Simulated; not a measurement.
# C2H8SSi: single points with varied inputs

How do the results and run time of C2H8SSi respond when the settings are drawn wide?

Program: an electronic-structure code, Gaussian basis. Level of theory: the settings change from run to run. These are calculated values, not measurements.

## (1) The geometry

The geometry comes from an earlier relaxation with PBE0-D4 in a triple-zeta def2 set; it is a stationary point, not always the lowest conformer.

SMILES `CCS[SiH3]`, 12 atoms, charge 0, spin multiplicity 1.

Atoms are counted from 1 here; the program's logs count them from 0.

Bond lengths: C1–C2 1.515 Å, C1–H5 1.092 Å, C1–H6 1.093 Å, C1–H7 1.092 Å, C2–S3 1.827 Å, C2–H8 1.092 Å, C2–H9 1.092 Å, S3–Si4 2.123 Å, Si4–H10 1.483 Å, Si4–H11 1.488 Å, Si4–H12 1.488 Å. Angles: C2–C1–H5 111.1°, C2–C1–H6 110.1°, C2–C1–H7 111.1°, H5–C1–H6 108.2°, H5–C1–H7 108.1°, H6–C1–H7 108.2°, C1–C2–S3 109.6°, C1–C2–H8 110.7°, C1–C2–H9 110.7°, S3–C2–H8 108.7°, S3–C2–H9 108.7°, H8–C2–H9 108.3°, C2–S3–Si4 99.3°, S3–Si4–H10 106.5°, S3–Si4–H11 111.2°, S3–Si4–H12 111.2°, H10–Si4–H11 110.0°, H10–Si4–H12 110.0° and more.

Coordinates:

```xyz
12
C2H8SSi
C    -0.2548    1.9734    0.6878
C    -0.2396    0.4715    0.4906
S     0.6166    0.0668   -1.0723
Si    0.4524   -2.0492   -1.0152
H     0.7600    2.3730    0.7386
H    -0.7677    2.2248    1.6194
H    -0.7747    2.4716   -0.1329
H    -1.2570    0.0772    0.4446
H     0.2820   -0.0214    1.3139
H     1.1084   -2.5560   -2.2451
H     1.1240   -2.6099    0.1888
H    -0.9727   -2.4770   -0.9843
```

## (2) revPBE/6-31G

This run has atoms shaken by 0.03 Å, D3(BJ) with three-body dispersion.

The input, in.yaml:

```yaml
crystal:
  periodic: [false, false, false]
  atoms:
    - {symbol: C, position_ang: [-0.219622, 1.931613, 0.763148]}
    - {symbol: C, position_ang: [-0.201803, 0.457467, 0.525913]}
    - {symbol: S, position_ang: [0.604904, 0.073870, -1.015261]}
    - {symbol: Si, position_ang: [0.445140, -2.035294, -1.024801]}
    - {symbol: H, position_ang: [0.803557, 2.365756, 0.749708]}
    - {symbol: H, position_ang: [-0.807532, 2.208355, 1.592262]}
    - {symbol: H, position_ang: [-0.792634, 2.524970, -0.129480]}
    - {symbol: H, position_ang: [-1.251506, 0.041690, 0.439837]}
    - {symbol: H, position_ang: [0.279920, -0.025086, 1.334917]}
    - {symbol: H, position_ang: [1.156025, -2.562807, -2.248366]}
    - {symbol: H, position_ang: [1.116228, -2.596940, 0.219198]}
    - {symbol: H, position_ang: [-0.987898, -2.490426, -1.003140]}
basis:
  gaussian: {orbitals: 6-31G}
hamiltonian: {xc: {name: revPBE}, dispersion: d3bjatm}
output: {forces: true}
```

Run with:

```bash
dft run in.yaml --threads 2 --pin off --events-out ev --progress --plain --max-ram 32768MiB --backend cpu
```

Log:

```text
Functional definition: revPBE
  name "revPBE"
  cite "Zhang & Yang, Phys. Rev. Lett. 80, 890 (1998) doi:10.1103/PhysRevLett.80.890"
  cite "Perdew, Burke & Ernzerhof, Phys. Rev. Lett. 77, 3865 (1996) doi:10.1103/PhysRevLett.77.3865"
  parameter kappa = 1.245
  parameter beta = 0.06672455060314922
  exchange = pbe_x(kappa = kappa, mu = beta*pi^2/3)
  correlation = pbe_c(beta = beta)
790 factors; integrals over basis functions are off by at most 1.9e-4 eV
mean field evaluation 1: about -20904.6191 eV, gradient 4.6e1 eV
mean field evaluation 2: about -20896.5544 eV, gradient 6.9e1 eV
mean field evaluation 4: about -20910.1221 eV, gradient 2.6e0 eV
mean field evaluation 8: about -20910.1211 eV, gradient 2.3e-2 eV
mean field -20910.12113448 eV, -768.4327783030 hartree, gradient 5.2e-5 eV, S^2 0.000000; 0 other end points of the search recorded, 0 dependent functions left out
the calculation of the forces begins
reference -20910.12117591 eV, -768.4327798257 hartree; 25, 25 occupied and 35, 35 virtual orbitals, 790 factors
Total energy: -20910.79314412 eV, -768.4574742017 hartree
Atom 0 at    -0.219622     1.931613     0.763148 Å, force    -0.446484     2.293801    -3.581040 eV/Å
Atom 1 at    -0.201803     0.457467     0.525913 Å, force    -2.803198    -0.067527     0.583599 eV/Å
Atom 2 at     0.604904     0.073870    -1.015261 Å, force     1.629814     1.463323    -2.503301 eV/Å
Atom 3 at     0.445140    -2.035294    -1.024801 Å, force     0.198796    -1.990661     0.137203 eV/Å
Atom 4 at     0.803557     2.365756     0.749708 Å, force    -0.307282    -0.093513     0.425773 eV/Å
Atom 5 at    -0.807532     2.208355     1.592262 Å, force    -0.521995     0.345949     1.826444 eV/Å
Atom 6 at    -0.792634     2.524970    -0.129480 Å, force     1.211705    -1.383087     1.495297 eV/Å
Atom 7 at    -1.251506     0.041690     0.439837 Å, force     0.610517     0.418301     0.430448 eV/Å
Atom 8 at     0.279920    -0.025086     1.334917 Å, force     0.741648    -0.882524     1.263621 eV/Å
Atom 9 at     1.156025    -2.562807    -2.248366 Å, force    -0.051816     0.052700    -0.005435 eV/Å
Atom 10 at     1.116228    -2.596940     0.219198 Å, force    -0.033983    -0.071340    -0.035033 eV/Å
Atom 11 at    -0.987898    -2.490426    -1.003140 Å, force    -0.227722    -0.085424    -0.037575 eV/Å
Dipole moment:    -0.191379    -0.094400     0.309084 e Å
```

Run time: 2.1 s. Hardware: 2 threads, shared host.

Largest force 4.276 eV/Å, dipole 1.80 D.

## (3) B3LYP/6-31++G**

Options: atoms shaken by 0.08 Å.

The input, in.yaml:

```yaml
crystal:
  periodic: [false, false, false]
  atoms:
    - {symbol: C, position_ang: [-0.285416, 1.835611, 0.783475]}
    - {symbol: C, position_ang: [-0.289267, 0.401443, 0.403571]}
    - {symbol: S, position_ang: [0.712326, 0.126210, -1.092163]}
    - {symbol: Si, position_ang: [0.427307, -2.062371, -1.037165]}
    - {symbol: H, position_ang: [0.647297, 2.409239, 0.814415]}
    - {symbol: H, position_ang: [-0.577002, 2.061672, 1.781859]}
    - {symbol: H, position_ang: [-0.689260, 2.549115, -0.154121]}
    - {symbol: H, position_ang: [-1.397963, -0.040342, 0.485904]}
    - {symbol: H, position_ang: [0.386866, -0.027477, 1.286139]}
    - {symbol: H, position_ang: [1.127403, -2.547532, -2.258431]}
    - {symbol: H, position_ang: [1.038428, -2.721830, 0.194092]}
    - {symbol: H, position_ang: [-0.798601, -2.556516, -0.923686]}
basis:
  gaussian: {orbitals: "6-31++G**"}
hamiltonian: {xc: {name: B3LYP}}
```

Launched as before.

Log:

```text
Functional definition: B3LYP
  name "B3LYP"
  cite "Stephens, Devlin, Chabalowski & Frisch, J. Phys. Chem. 98, 11623 (1994) doi:10.1021/j100096a001"
  cite "Becke, Phys. Rev. A 38, 3098 (1988) doi:10.1103/PhysRevA.38.3098"
  cite "Lee, Yang & Parr, Phys. Rev. B 37, 785 (1988) doi:10.1103/PhysRevB.37.785"
  cite "Vosko, Wilk & Nusair, Can. J. Phys. 58, 1200 (1980) doi:10.1139/p80-159"
  parameter a0 = 0.2
  parameter ax = 0.72
  parameter ac = 0.81
  exchange = (1 - a0 - ax)*slater_x + ax*b88_x + a0*exact_x
  correlation = (1 - ac)*vwn_rpa_c + ac*lyp_c
1397 factors; their error is unknown
mean field evaluation 1: about -20907.6607 eV, gradient 6.1e1 eV
mean field evaluation 2: about -20896.8957 eV, gradient 8.5e1 eV
mean field evaluation 4: about -20916.8348 eV, gradient 4.6e0 eV
mean field evaluation 8: about -20916.8855 eV, gradient 3.9e-2 eV
mean field evaluation 16: about -20916.9451 eV, gradient 8.2e-5 eV
mean field -20916.94508537 eV, -768.6835538729 hartree, gradient 8.2e-5 eV, S^2 0.000000; 0 other end points of the search recorded, 0 dependent functions left out
reference -20916.94546801 eV, -768.6835679346 hartree; 25, 25 occupied and 107, 107 virtual orbitals, 1397 factors
Total energy: -20916.94546801 eV, -768.6835679346 hartree
```

Wall time 4.1 s (2 threads, shared host).

## (4) B2GP-PLYP/def2-SVPD

The input, in.yaml:

```yaml
crystal:
  periodic: [false, false, false]
  atoms:
    - {symbol: C, position_ang: [-0.254772, 1.973428, 0.687789]}
    - {symbol: C, position_ang: [-0.239589, 0.471506, 0.490628]}
    - {symbol: S, position_ang: [0.616632, 0.066815, -1.072300]}
    - {symbol: Si, position_ang: [0.452376, -2.049204, -1.015178]}
    - {symbol: H, position_ang: [0.760003, 2.373048, 0.738621]}
    - {symbol: H, position_ang: [-0.767682, 2.224802, 1.619443]}
    - {symbol: H, position_ang: [-0.774738, 2.471639, -0.132874]}
    - {symbol: H, position_ang: [-1.257000, 0.077196, 0.444626]}
    - {symbol: H, position_ang: [0.281994, -0.021376, 1.313862]}
    - {symbol: H, position_ang: [1.108418, -2.555968, -2.245107]}
    - {symbol: H, position_ang: [1.123952, -2.609888, 0.188794]}
    - {symbol: H, position_ang: [-0.972693, -2.476997, -0.984306]}
basis:
  gaussian: {orbitals: def2-SVPD}
hamiltonian: {xc: {name: B2GP-PLYP}}
output: {forces: true}
```

The command is unchanged.

Log:

```text
Functional definition: B2GP-PLYP
  name "B2GP-PLYP"
  cite "Karton, Tarnopolsky, Lamère, Schatz & Martin, J. Phys. Chem. A 112, 12868 (2008) doi:10.1021/jp801805p"
  cite "Becke, Phys. Rev. A 38, 3098 (1988) doi:10.1103/PhysRevA.38.3098"
  cite "Lee, Yang & Parr, Phys. Rev. B 37, 785 (1988) doi:10.1103/PhysRevB.37.785"
  parameter a = 0.65
  parameter c = 0.36
  exchange = (1 - a)*b88_x + a*exact_x
  correlation = (1 - c)*lyp_c + c*(mp2_os + mp2_ss)
1511 factors; integrals over basis functions are off by at most 1.0e-3 eV
mean field evaluation 1: about -20889.4474 eV, gradient 2.8e1 eV
mean field evaluation 2: about -20889.5465 eV, gradient 2.8e1 eV
mean field evaluation 4: about -20891.6492 eV, gradient 2.7e0 eV
mean field evaluation 8: about -20891.6723 eV, gradient 4.0e-2 eV
mean field evaluation 16: about -20891.6723 eV, gradient 1.2e-5 eV
mean field -20891.67226242 eV, -767.7547947599 hartree, gradient 2.0e-6 eV, S^2 0.000000; 0 other end points of the search recorded, 0 dependent functions left out
12 core orbitals not correlated: weight in the atoms' cores, before any rotation towards them, 1.000 or more for the frozen orbitals, at most 0.000 for the correlated occupied ones
reference -20891.67240729 eV, -767.7548000839 hartree; 13, 13 occupied and 130, 130 virtual orbitals, 1511 factors
second order -17.54308926 eV of doubles, -0.00000000 eV of singles
the calculation of the forces begins
Total energy: -20897.98791943 eV, -767.9868908739 hartree
Atom 0 at    -0.254772     1.973428     0.687789 Å, force    -0.025125     0.058701     0.050544 eV/Å
Atom 1 at    -0.239589     0.471506     0.490628 Å, force    -0.062802     0.041950     0.113765 eV/Å
Atom 2 at     0.616632     0.066815    -1.072300 Å, force     0.194106     0.309530    -0.306419 eV/Å
Atom 3 at     0.452376    -2.049204    -1.015178 Å, force    -0.014016    -0.536415    -0.037212 eV/Å
Atom 4 at     0.760003     2.373048     0.738621 Å, force     0.143181     0.047148     0.009699 eV/Å
Atom 5 at    -0.767682     2.224802     1.619443 Å, force    -0.067024     0.035709     0.122852 eV/Å
Atom 6 at    -0.774738     2.471639    -0.132874 Å, force    -0.077263     0.062189    -0.114091 eV/Å
Atom 7 at    -1.257000     0.077196     0.444626 Å, force    -0.159153    -0.044551     0.010719 eV/Å
Atom 8 at     0.281994    -0.021376     1.313862 Å, force     0.068644    -0.059313     0.139219 eV/Å
Atom 9 at     1.108418    -2.555968    -2.245107 Å, force    -0.020728     0.018563     0.040603 eV/Å
Atom 10 at     1.123952    -2.609888     0.188794 Å, force    -0.024407     0.036274    -0.034462 eV/Å
Atom 11 at    -0.972693    -2.476997    -0.984306 Å, force     0.044589     0.030215     0.004781 eV/Å
Dipole moment:    -0.160791    -0.000856     0.285259 e Å
```

It took 17 s on 2 threads, shared host; peak memory 0.59 GiB.

Largest force 0.538 eV/Å, dipole 1.57 D.

## (5) B97/def2-SVPD

Changes to in.yaml since step 4:

```diff
@@ -17,3 +17,3 @@
   gaussian: {orbitals: def2-SVPD}
-hamiltonian: {xc: {name: B2GP-PLYP}}
+hamiltonian: {xc: {name: B97}}
 output: {forces: true}
```

The command is unchanged.

Log:

```text
Functional definition: B97
  name "B97"
  cite "Becke, J. Chem. Phys. 107, 8554 (1997) doi:10.1063/1.475007"
  parameter cx = 0.1943
  parameter cx0 = 0.8094
  parameter cx1 = 0.5073
  parameter cx2 = 0.7481
  parameter css0 = 0.1737
  parameter css1 = 2.3487
  parameter css2 = -2.4868
  parameter cos0 = 0.9454
  parameter cos1 = 0.7471
  parameter cos2 = -4.5961
  exchange = spin_sum(e_x_unif_s*poly(b97_u_x, cx0, cx1, cx2)) + cx*exact_x
  correlation = spin_sum(e_c_pw_same_spin*poly(b97_u_same, css0, css1, css2))
      + integral(e_c_pw_opposite_spin*poly(b97_u_opposite, cos0, cos1, cos2))
1362 factors; their error is unknown
mean field evaluation 1: about -20902.7147 eV, gradient 4.4e1 eV
mean field evaluation 2: about -20899.1596 eV, gradient 5.6e1 eV
mean field evaluation 4: about -20907.6422 eV, gradient 2.5e0 eV
mean field evaluation 8: about -20907.6564 eV, gradient 2.9e-2 eV
mean field evaluation 16: about -20907.7471 eV, gradient 3.4e-5 eV
mean field -20907.74707670 eV, -768.3455332888 hartree, gradient 3.4e-5 eV, S^2 0.000000; 0 other end points of the search recorded, 0 dependent functions left out
the calculation of the forces begins
reference -20907.74711211 eV, -768.3455345902 hartree; 25, 25 occupied and 130, 130 virtual orbitals, 1362 factors
Total energy: -20907.74711211 eV, -768.3455345902 hartree
Atom 0 at    -0.254772     1.973428     0.687789 Å, force    -0.022986     0.083044     0.049725 eV/Å
Atom 1 at    -0.239589     0.471506     0.490628 Å, force    -0.096686     0.076144     0.177847 eV/Å
Atom 2 at     0.616632     0.066815    -1.072300 Å, force     0.311182     0.332679    -0.511640 eV/Å
Atom 3 at     0.452376    -2.049204    -1.015178 Å, force    -0.002494    -0.489022    -0.052020 eV/Å
Atom 4 at     0.760003     2.373048     0.738621 Å, force     0.275649     0.119444     0.024757 eV/Å
Atom 5 at    -0.767682     2.224802     1.619443 Å, force    -0.137592     0.074691     0.251477 eV/Å
Atom 6 at    -0.774738     2.471639    -0.132874 Å, force    -0.150385     0.147705    -0.215768 eV/Å
Atom 7 at    -1.257000     0.077196     0.444626 Å, force    -0.299488    -0.103537     0.013103 eV/Å
Atom 8 at     0.281994    -0.021376     1.313862 Å, force     0.132635    -0.131360     0.256980 eV/Å
Atom 9 at     1.108418    -2.555968    -2.245107 Å, force     0.048851    -0.039067    -0.090369 eV/Å
Atom 10 at     1.123952    -2.609888     0.188794 Å, force     0.052422    -0.039712     0.093432 eV/Å
Atom 11 at    -0.972693    -2.476997    -0.984306 Å, force    -0.111108    -0.031008     0.002475 eV/Å
Dipole moment:    -0.161879     0.010417     0.288400 e Å
```

Wall time 9.5 s (2 threads, shared host).

Largest force 0.685 eV/Å, dipole 1.59 D.

## (6) PBE-QIDH/def2-mTZVP

This run has charge +1, multiplicity 2.

Changes to in.yaml since step 5:

```diff
@@ -16,4 +16,6 @@
 basis:
-  gaussian: {orbitals: def2-SVPD}
-hamiltonian: {xc: {name: B97}}
+  gaussian: {orbitals: def2-mTZVP}
+total_charge: 1
+magnetization: {spin_polarized: true, initial_magnetization: 1}
+hamiltonian: {xc: {name: PBE-QIDH}}
 output: {forces: true}
```

Launched as before.

Log:

```text
Functional definition: PBE-QIDH
  name "PBE-QIDH"
  cite "Brémond, Sancho-García, Pérez-Jiménez & Adamo, J. Chem. Phys. 141, 031101 (2014) doi:10.1063/1.4890314"
  cite "Perdew, Burke & Ernzerhof, Phys. Rev. Lett. 77, 3865 (1996) doi:10.1103/PhysRevLett.77.3865"
  parameter a = 3^(-1/3)
  parameter c = 1/3
  exchange = (1 - a)*pbe_x + a*exact_x
  correlation = (1 - c)*pbe_c + c*(mp2_os + mp2_ss)
1018 factors; integrals over basis functions are off by at most 1.1e-3 eV
mean field evaluation 1: about -20882.3679 eV, gradient 3.4e1 eV
mean field evaluation 2: about -20882.3662 eV, gradient 3.4e1 eV
mean field evaluation 4: about -20888.2992 eV, gradient 2.8e0 eV
mean field evaluation 8: about -20888.4109 eV, gradient 1.7e-1 eV
mean field evaluation 16: about -20888.4118 eV, gradient 3.6e-4 eV
mean field -20888.41179159 eV, -767.6349746668 hartree, gradient 8.2e-6 eV, S^2 0.758570; 0 other end points of the search recorded, 0 dependent functions left out
12 core orbitals not correlated: weight in the atoms' cores, before any rotation towards them, 1.000 or more for the frozen orbitals, at most 0.000 for the correlated occupied ones
reference -20888.41180589 eV, -767.6349751923 hartree; 13, 12 occupied and 81, 82 virtual orbitals, 1018 factors
second order -14.29709783 eV of doubles, -0.00000000 eV of singles
the calculation of the forces begins
Total energy: -20893.17750516 eV, -767.8101114104 hartree
Atom 0 at    -0.254772     1.973428     0.687789 Å, force     0.126246     0.229409    -0.198214 eV/Å
Atom 1 at    -0.239589     0.471506     0.490628 Å, force    -0.079540     0.741178     0.225483 eV/Å
Atom 2 at     0.616632     0.066815    -1.072300 Å, force    -0.236164     1.071650     0.540869 eV/Å
Atom 3 at     0.452376    -2.049204    -1.015178 Å, force     0.020857    -2.949704    -0.371464 eV/Å
Atom 4 at     0.760003     2.373048     0.738621 Å, force    -0.220005    -0.041684     0.071951 eV/Å
Atom 5 at    -0.767682     2.224802     1.619443 Å, force     0.109617    -0.151427    -0.209398 eV/Å
Atom 6 at    -0.774738     2.471639    -0.132874 Å, force     0.045253    -0.057292     0.224027 eV/Å
Atom 7 at    -1.257000     0.077196     0.444626 Å, force     0.153210    -0.193691    -0.172797 eV/Å
Atom 8 at     0.281994    -0.021376     1.313862 Å, force     0.049576    -0.187793    -0.230947 eV/Å
Atom 9 at     1.108418    -2.555968    -2.245107 Å, force    -0.076571     0.379100     0.180504 eV/Å
Atom 10 at     1.123952    -2.609888     0.188794 Å, force     0.003344     0.584240    -0.058292 eV/Å
Atom 11 at    -0.972693    -2.476997    -0.984306 Å, force     0.104178     0.576013    -0.001722 eV/Å
Dipole moment:    -0.063782    -0.094442     0.103115 e Å
```

Wall time 15 s (2 threads, shared host).

Largest force 2.973 eV/Å, ⟨S²⟩ 0.759.

## (7) PBE0/6-31++G**

Set apart from the defaults: a point charge of 1.00 e beside it, high accuracy.

Changes to in.yaml since step 6:

```diff
@@ -16,6 +16,4 @@
 basis:
-  gaussian: {orbitals: def2-mTZVP}
-total_charge: 1
-magnetization: {spin_polarized: true, initial_magnetization: 1}
-hamiltonian: {xc: {name: PBE-QIDH}}
-output: {forces: true}
+  gaussian: {orbitals: "6-31++G**", point_charges: [{charge: 1.00, position_ang: [5.201, -0.052, 0.972]}]}
+hamiltonian: {xc: {name: PBE0}}
+accuracy: high
```

The command is unchanged.

Log:

```text
Functional definition: PBE0
  name "PBE0"
  cite "Adamo & Barone, J. Chem. Phys. 110, 6158 (1999) doi:10.1063/1.478522"
  cite "Perdew, Burke & Ernzerhof, Phys. Rev. Lett. 77, 3865 (1996) doi:10.1103/PhysRevLett.77.3865"
  parent pbe
  parameter a = 0.25
  parameter kappa = 0.804
  parameter beta = 0.06672455060314922
  exchange = (1 - a)*pbe_x(kappa = kappa, mu = beta*pi^2/3) + a*exact_x
  correlation = pbe_c(beta = beta)
2898 factors; integrals over basis functions are off by at most 4.0e-9 eV
mean field evaluation 1: about -20900.2773 eV, gradient 5.5e1 eV
mean field evaluation 2: about -20896.1339 eV, gradient 6.6e1 eV
mean field evaluation 4: about -20907.5430 eV, gradient 2.9e0 eV
mean field evaluation 8: about -20907.7380 eV, gradient 1.6e-1 eV
mean field evaluation 16: about -20907.7381 eV, gradient 3.4e-5 eV
mean field -20907.73809215 eV, -768.3452031125 hartree, gradient 2.2e-8 eV, S^2 0.000000; 0 other end points of the search recorded, 0 dependent functions left out
reference -20907.73809827 eV, -768.3452033374 hartree; 25, 25 occupied and 107, 107 virtual orbitals, 2898 factors
Total energy: -20907.73809827 eV, -768.3452033374 hartree
```

It took 12 s on 2 threads, shared host; peak memory 0.64 GiB.

[end of part 1 of 2]
